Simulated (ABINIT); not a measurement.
# InPt (R-3m) in ABINIT: settings compared

The runs below take InPt through relaxation of cell and atoms, with PBE, PBE+D3, PBE+D3(BJ).

Everything below comes from runs of ABINIT 10.8.3 (patched build). Logs are shortened: lines on timing, memory, paths and dates and some standing lists are left out, and cuts for length are marked. The log counts tension as positive stress, the text compression.

**1. Starting point**

It takes space group R-3m (No. 166, trigonal). Conventional cell: a = 3.165 Å, b = 3.165 Å, c = 12.986 Å, α = 90.00°, β = 90.00°, γ = 120.00°. Pt (site symmetry -3m) has 6 In at 2.83 Å and 6 Pt at 3.16 Å as nearest neighbours. In (site symmetry -3m) is surrounded by 6 Pt at 2.83 Å and 6 In at 3.16 Å.

The cell comes from a database or a generator and needn't be the stable form of this composition.

**2. Relaxation of cell and atoms, PBE**

run.abi reads:

```
# Pseudopotentials
pp_dirpath "./"
pseudos "Pt.GGA_PBE-JTH.xml, In.GGA_PBE-JTH.xml"

# Structure
acell 3*1.0 Angstrom
rprim
     1.5824430615     0.9136239275     4.3286344515
    -1.5824430615     0.9136239275     4.3286344515
     0.0000000000    -1.8272478551     4.3286344515
ntypat 2
znucl 78 49
natom 2
typat 1 2
xred
     0.0000000000     0.0000000000     0.0000000000
     0.5000000000     0.5000000000     0.5000000000
chkprim 0
chksymtnons 0
tolsym 1.0e-6

# Plane-wave basis
ecut 22.0
pawecutdg 44.0
pawxcdev 0
pawovlp -1

# k points
kptopt 1
ngkpt 8 8 8
nshiftk 1
shiftk 0.0 0.0 0.0

# Exchange and correlation
ixc 11

# Bands and occupations
nband 16
occopt 3
tsmear 0.00183747

# SCF cycle
nstep 100
tolvrs 1.0e-9

# Output
iomode 3
prtwf 0
prtden 0
prteig 0
prtebands 0
enunit 2

# Relaxation
ionmov 22
ntime 60
tolmxf 5.0e-5
optcell 2
dilatmx 1.08
ecutsm 0.5
```

Potentials or basis: JTH PAW PBE v2.0.

Command:

```bash
> abinit run.abi > log 2>&1
```

run.abo:

```text
.Version 10.8.3 of ABINIT
 Symmetries : space group R-3 m (#166); Bravais hR (rhombohedral)
================================================================================
 Values of the parameters that define the memory need of the present run
     intxc =       0    ionmov =      22      iscf =      17    lmnmax =      18
     lnmax =       6     mgfft =      45  mpssoang =       3    mqgrid =    3001
     natom =       2  nloc_mem =       2    nspden =       1   nspinor =       1
    nsppol =       1      nsym =      12    n1xccc =       1    ntypat =       2
    occopt =       3   xclevel =       2
       mpw =        1587          nfft =       91125          nkpt =          65
 PAW method is used; the additional fine FFT grid is defined by:
   mgfftf=        60    nfftf =    216000
================================================================================
================================================================================

--------------------------------------------------------------------------------
------------- Echo of variables that govern the present computation ------------
--------------------------------------------------------------------------------
 -outvars: echo values of preprocessed input variables --------
            acell      1.8897261259E+00  1.8897261259E+00  1.8897261259E+00 Bohr
              amu      1.95080000E+02  1.14820000E+02
          chkprim           0
      chksymtnons           0
          dilatmx      1.08000000E+00
             ecut      2.20000000E+01 Hartree
           ecutsm      5.00000000E-01 Hartree
           enunit           2
           ionmov          22
                       outvar_i_n : Printing only first  50 k-points.
              ixc          11
                       outvar_i_n : Printing only first  50 k-points.
         kptrlatt        8    0    0      0    8    0      0    0    8
          kptrlen      4.78461439E+01
            natom           2
            nband          16
            ngfft          45      45      45
          ngfftdg          60      60      60
             nkpt          65
            nstep         100
             nsym          12
            ntime          60
           ntypat           2
                       prtocc : prtvol=0, do not print more k-points.
           occopt           3
          optcell           2
        pawecutdg      4.40000000E+01 Hartree
          pawovlp     -1.0000000000E+00
         pawxcdev           0
           prtden           0
        prtebands           0
           prteig           0
            prtwf           0
            rprim      1.5824430615E+00  9.1362392750E-01  4.3286344515E+00
                      -1.5824430615E+00  9.1362392750E-01  4.3286344515E+00
                       0.0000000000E+00 -1.8272478551E+00  4.3286344515E+00
          spgroup         166
           tolsym      1.00000000E-06
           tolvrs      1.00000000E-09
           tsmear      1.83747000E-03 Hartree
            typat      1  2
           useylm           1
                       outvars : Printing only first  50 k-points.
           xangst      0.0000000000E+00  0.0000000000E+00  0.0000000000E+00
                       2.9657708549E-17 -5.0000075545E-11  6.4929516772E+00
            xcart      0.0000000000E+00  0.0000000000E+00  0.0000000000E+00
                       5.6044946679E-17 -9.4486449054E-11  1.2269900419E+01
             xred      0.0000000000E+00  0.0000000000E+00  0.0000000000E+00
                       5.0000000000E-01  5.0000000000E-01  5.0000000000E-01
            znucl       78.00000   49.00000

================================================================================

 chkinp: Checking input parameters for consistency.

================================================================================
== DATASET  1 ==================================================================

--- !DatasetInfo
iteration_state: {dtset: 1, }
dimensions: {natom: 2, nkpt: 65, mband: 16, nsppol: 1, nspinor: 1, nspden: 1, mpw: 1587, }
cutoff_energies: {ecut:  22.0, pawecutdg:  44.0, }
electrons: {nelect:   2.30000000E+01, charge:   0.00000000E+00, occopt:   3.00000000E+00, tsmear:   1.83747000E-03, }
meta: {optdriver: 0, ionmov: 22, optcell: 2, iscf: 17, paral_kgb: 0, }
...

 Exchange-correlation functional for the present dataset will be:
  GGA: Perdew-Burke-Ernzerhof functional - ixc=11
  J.P.Perdew, K.Burke, M.Ernzerhof, PRL 77, 3865 (1996)

 Real(R)+Recip(G) space primitive vectors, cartesian coordinates (Bohr,Bohr^-1):
 R(1)=  2.9903840  1.7264990  8.1799336  G(1)=  0.1672026  0.0965345  0.0407501
 R(2)= -2.9903840  1.7264990  8.1799336  G(2)= -0.1672026  0.0965345  0.0407501
 R(3)=  0.0000000 -3.4529980  8.1799336  G(3)=  0.0000000 -0.1930689  0.0407501
 Unit cell volume ucvol=  2.5339283E+02 bohr^3
 Angles (23,13,12)=  3.93637524E+01  3.93637524E+01  3.93637524E+01 degrees

 Coarse grid specifications (used for wave-functions):

 getcut: wavevector=  0.0000  0.0000  0.0000  ngfft=  45  45  45
         ecut(hartree)=     25.661   => boxcut(ratio)=   2.17317

 Fine grid specifications (used for densities):

 getcut: wavevector=  0.0000  0.0000  0.0000  ngfft=  60  60  60
         ecut(hartree)=     51.322   => boxcut(ratio)=   2.09560

--- Pseudopotential description ------------------------------------------------
- pspini: atom type   1  psp file is ./Pt.GGA_PBE-JTH.xml
 Pseudopotential format is: paw10
 basis_size (lnmax)=  6 (lmn_size= 18), orbitals=   0   0   1   1   2   2
 Spheres core radius: rc_sph= 2.51621648
 Shapefunction is SIN type: shapef(r)=[sin(pi*r/rshp)/(pi*r/rshp)]**2
 Radius for shape functions =  2.25451594
 Compensation charge density is not taken into account in XC energy/potential

- pspini: atom type   2  psp file is ./In.GGA_PBE-JTH.xml
 Pseudopotential format is: paw10
 basis_size (lnmax)=  6 (lmn_size= 18), orbitals=   0   0   1   1   2   2
 Spheres core radius: rc_sph= 2.50644782
 Shapefunction is BESSEL type: shapef(r,l)=aa(1,l)*jl(q(1,l)*r)+aa(2,l)*jl(q(2,l)*r)
 Radius for shape functions =  1.40569481
 Compensation charge density is not taken into account in XC energy/potential

   1.32341863E+03                                ecore*ucvol(ha*bohr**3)
--------------------------------------------------------------------------------

================================================================================

=== [ionmov=22] Limited-memory Broyden-Fletcher-Goldfarb-Shanno method
================================================================================

--- Iteration: ( 1/60) Internal Cycle: (1/1)
--------------------------------------------------------------------------------

---SELF-CONSISTENT-FIELD CONVERGENCE--------------------------------------------

--- !BeginCycle
iteration_state: {dtset: 1, itime: 1, icycle: 1, }
solver: {iscf: 17, nstep: 100, nline: 4, wfoptalg: 10, }
tolerances: {tolvrs: 1.00E-09, }
...
[... 599 lines left out ...]
  2.98117830336123E+00  1.72118409588295E+00  8.19942793233310E+00
 -2.98117830336123E+00  1.72118409588295E+00  8.19942793233310E+00
  0.00000000000000E+00 -3.44236819195533E+00  8.19942793233310E+00
 Unitary Cell Volume (ucvol) [Bohr^3]=  2.52435296586913E+02
 Angles (23,13,12)= [degrees]
  3.91740187697391E+01  3.91740187697391E+01  3.91740187698525E+01
 Lengths [Bohr]
  8.89272270937739E+00  8.89272270937739E+00  8.89272270941302E+00
 Stress tensor in cartesian coordinates (strten) [Ha/bohr^3]
 -4.39049581482664E-08  0.00000000000000E+00  0.00000000000000E+00
  0.00000000000000E+00 -4.39049150473270E-08  1.59932532966642E-13
  0.00000000000000E+00  1.59932532966642E-13 -3.72104487986191E-08
 Total energy (etotal) [Ha]= -8.50794716266602E+01

 Difference of energy with previous step (new-old):
           Absolute (Ha)=-8.62419E-08
           Relative     =-1.01366E-09

 At Broyd/MD step   6, gradients are converged :
  max grad (force/stress) = 4.3905E-06 < tolmxf= 5.0000E-05 ha/bohr (free atoms)

================================================================================

 ----iterations are completed or convergence reached----

 Mean square residual over all n,k,spin=   28.879E-11; max=  17.258E-08
 reduced coordinates (array xred) for    2 atoms
       0.000000000000      0.000000000000      0.000000000000
       0.500000000000      0.500000000000      0.500000000000
 rms dE/dt=  0.0000E+00; max dE/dt=  0.0000E+00; dE/dt below (all hartree)
    1       0.000000000000      0.000000000000      0.000000000000
    2       0.000000000000      0.000000000000      0.000000000000

 cartesian coordinates (angstrom) at end:
    1      0.00000000000000     0.00000000000000     0.00000000000000
    2      0.00000000000000    -0.00000000005012     6.50842560193288

 cartesian forces (hartree/bohr) at end:
    1     -0.00000000000000    -0.00000000000000    -0.00000000000000
    2     -0.00000000000000    -0.00000000000000    -0.00000000000000
 frms,max,avg= 0.0000000E+00 0.0000000E+00   0.000E+00  0.000E+00  0.000E+00 h/b

 cartesian forces (eV/Angstrom) at end:
    1     -0.00000000000000    -0.00000000000000    -0.00000000000000
    2     -0.00000000000000    -0.00000000000000    -0.00000000000000
 frms,max,avg= 0.0000000E+00 0.0000000E+00   0.000E+00  0.000E+00  0.000E+00 e/A
 length scales=  8.892722709377  8.892722709377  8.892722709413 bohr
              =  4.705826197490  4.705826197490  4.705826197508 angstroms
 Fermi (or HOMO) energy (hartree) =   0.29643   Average Vxc (hartree)=  -0.42653
 Eigenvalues (hartree) for nkpt=  65  k points:
 kpt#   1, nband= 16, wtk=  0.00195, kpt=  0.0000  0.0000  0.0000 (reduced coord)
  -0.25111   -0.25014   -0.25014   -0.23828   -0.23828   -0.09151    0.12452    0.19029
   0.19029    0.22034    0.22034    0.24505    0.40126    0.68104    0.68104    0.71584
      occupation numbers for kpt#   1
   2.00000    2.00000    2.00000    2.00000    2.00000    2.00000    2.00000    2.00000
   2.00000    2.00000    2.00000    2.00000    0.00000    0.00000    0.00000    0.00000
 prteigrs : prtvol=0 or 1, do not print more k-points.

 Fermi (or HOMO) energy (eV) =   8.06633   Average Vxc (eV)= -11.60651
 Eigenvalues (   eV  ) for nkpt=  65  k points:
 kpt#   1, nband= 16, wtk=  0.00195, kpt=  0.0000  0.0000  0.0000 (reduced coord)
  -6.83297   -6.80672   -6.80672   -6.48394   -6.48394   -2.49001    3.38849    5.17816
   5.17816    5.99566    5.99566    6.66826   10.91890   18.53198   18.53198   19.47911
 prteigrs : prtvol=0 or 1, do not print more k-points.

--- !EnergyTerms
iteration_state     : {dtset: 1, itime: 6, icycle: 1, }
comment             : Components of total free energy in Hartree
kinetic             :  2.19145956068475E+01
hartree             :  1.98205852573636E+01
xc                  : -1.03896237889160E+01
Ewald energy        : -7.65379788971626E+01
psp_core            :  5.24260531436660E+00
local_psp           : -5.89420001776857E+01
PAW spherical_terms :  1.38126762035235E+01
internal            : -8.50791404816632E+01
'-kT*entropy'       : -3.30942427660353E-04
total_energy        : -8.50794714240908E+01
total_energy_eV     : -2.31513035852484E+03
...

--- !EnergyTermsDC
iteration_state     : {dtset: 1, itime: 6, icycle: 1, }
comment             : '"Double-counting" decomposition of free energy'
band_energy         : -3.22187174476521E-01
Ewald energy        : -7.65379788971626E+01
psp_core            :  5.24260531436660E+00
xc_dc               : -2.22074168315593E+01
PAW spherical_terms :  8.74583690459939E+00
internal            : -8.50791406842325E+01
'-kT*entropy'       : -3.30942427660353E-04
total_energy_dc     : -8.50794716266602E+01
total_energy_dc_eV  : -2.31513036403703E+03
...

--- !EnergyTermsWithPAWCore
iteration_state     : {dtset: 1, itime: 6, icycle: 1, }
comment             : 'Components of total free energy, including PAW core contributions'
Total energy        : -2.42954804521839E+04
Total energy DC     : -2.42954804523865E+04
Total energy (eV)   : -6.61113702616058E+05
Total energy DC (eV): -6.61113702621570E+05
...

 Cartesian components of stress tensor (hartree/bohr^3)
  sigma(1 1)= -4.39049581E-08  sigma(3 2)=  1.59932533E-13
  sigma(2 2)= -4.39049150E-08  sigma(3 1)=  0.00000000E+00
  sigma(3 3)= -3.72104488E-08  sigma(2 1)=  0.00000000E+00

-Cartesian components of stress tensor (GPa)         [Pressure=  1.2261E-03 GPa]
- sigma(1 1)= -1.29172847E-03  sigma(3 2)=  4.70537757E-09
- sigma(2 2)= -1.29172720E-03  sigma(3 1)=  0.00000000E+00
- sigma(3 3)= -1.09476920E-03  sigma(2 1)=  0.00000000E+00

== END DATASET(S) ==============================================================
================================================================================

 -outvars: echo values of variables after computation  --------
            acell      8.8927227094E+00  8.8927227094E+00  8.8927227094E+00 Bohr
           etotal     -8.5079471627E+01
            fcart     -0.0000000000E+00 -0.0000000000E+00 -0.0000000000E+00
                      -0.0000000000E+00 -0.0000000000E+00 -0.0000000000E+00
            rprim      3.3523796938E-01  1.9354973186E-01  9.2203796298E-01
                      -3.3523796938E-01  1.9354973186E-01  9.2203796298E-01
                       0.0000000000E+00 -3.8709946373E-01  9.2203796298E-01
           strten     -4.3904958148E-08 -4.3904915047E-08 -3.7210448799E-08
                       1.5993253297E-13  0.0000000000E+00  0.0000000000E+00
           xangst      0.0000000000E+00  0.0000000000E+00  0.0000000000E+00
                       2.9928127946E-17 -5.0119221815E-11  6.5084256019E+00
             xred      0.0000000000E+00  0.0000000000E+00  0.0000000000E+00
                       5.0000000000E-01  5.0000000000E-01  5.0000000000E-01
 Calculation completed.
```

It took 12 min on 1 thread of Arm Neoverse V2, shared host; peak memory 0.23 GiB.

What came out:

| Item | Value |
| --- | --- |
| Free energy | -2315.1304 eV |
| Relaxed volume | 18.70 Å³/atom |
| Relaxed cell | a = 4.706 Å, b = 4.706 Å, c = 4.706 Å, α = 39.17°, β = 39.17°, γ = 39.17° |
| Space group after relaxing (to 0.05 Å) | R-3m (No. 166) |
| Energy gained by relaxing | 0.1 meV/atom |
| Ionic steps | 6 |
| Pressure after relaxing | 0.0 GPa |
| Band gap on the k mesh | none (metal or under the smearing width) |
| Valence electrons inside the program's atomic spheres | Pt 8.51; In 11.24 |

The path:
```
step  energy change (eV)  largest force (eV/Å)  pressure (GPa)  volume (Å³)
   1              0.0000                0.0000           -0.33        37.55
   2             -0.0001                0.0000           -0.20        37.51
   3             -0.0001                0.0000            0.02        37.44
   4             -0.0002                0.0000            0.06        37.42
   5             -0.0002                0.0000            0.05        37.40
   6             -0.0002                0.0000            0.00        37.41
```

Final structure:
```
Pt In
1.0
     1.57757    0.91081    4.33895
    -1.57757    0.91081    4.33895
     0.00000   -1.82162    4.33895
Pt In
1 1
Direct
  0.00000 0.00000 0.00000
  0.50000 0.50000 0.50000
```

[end of part 1 of 2]
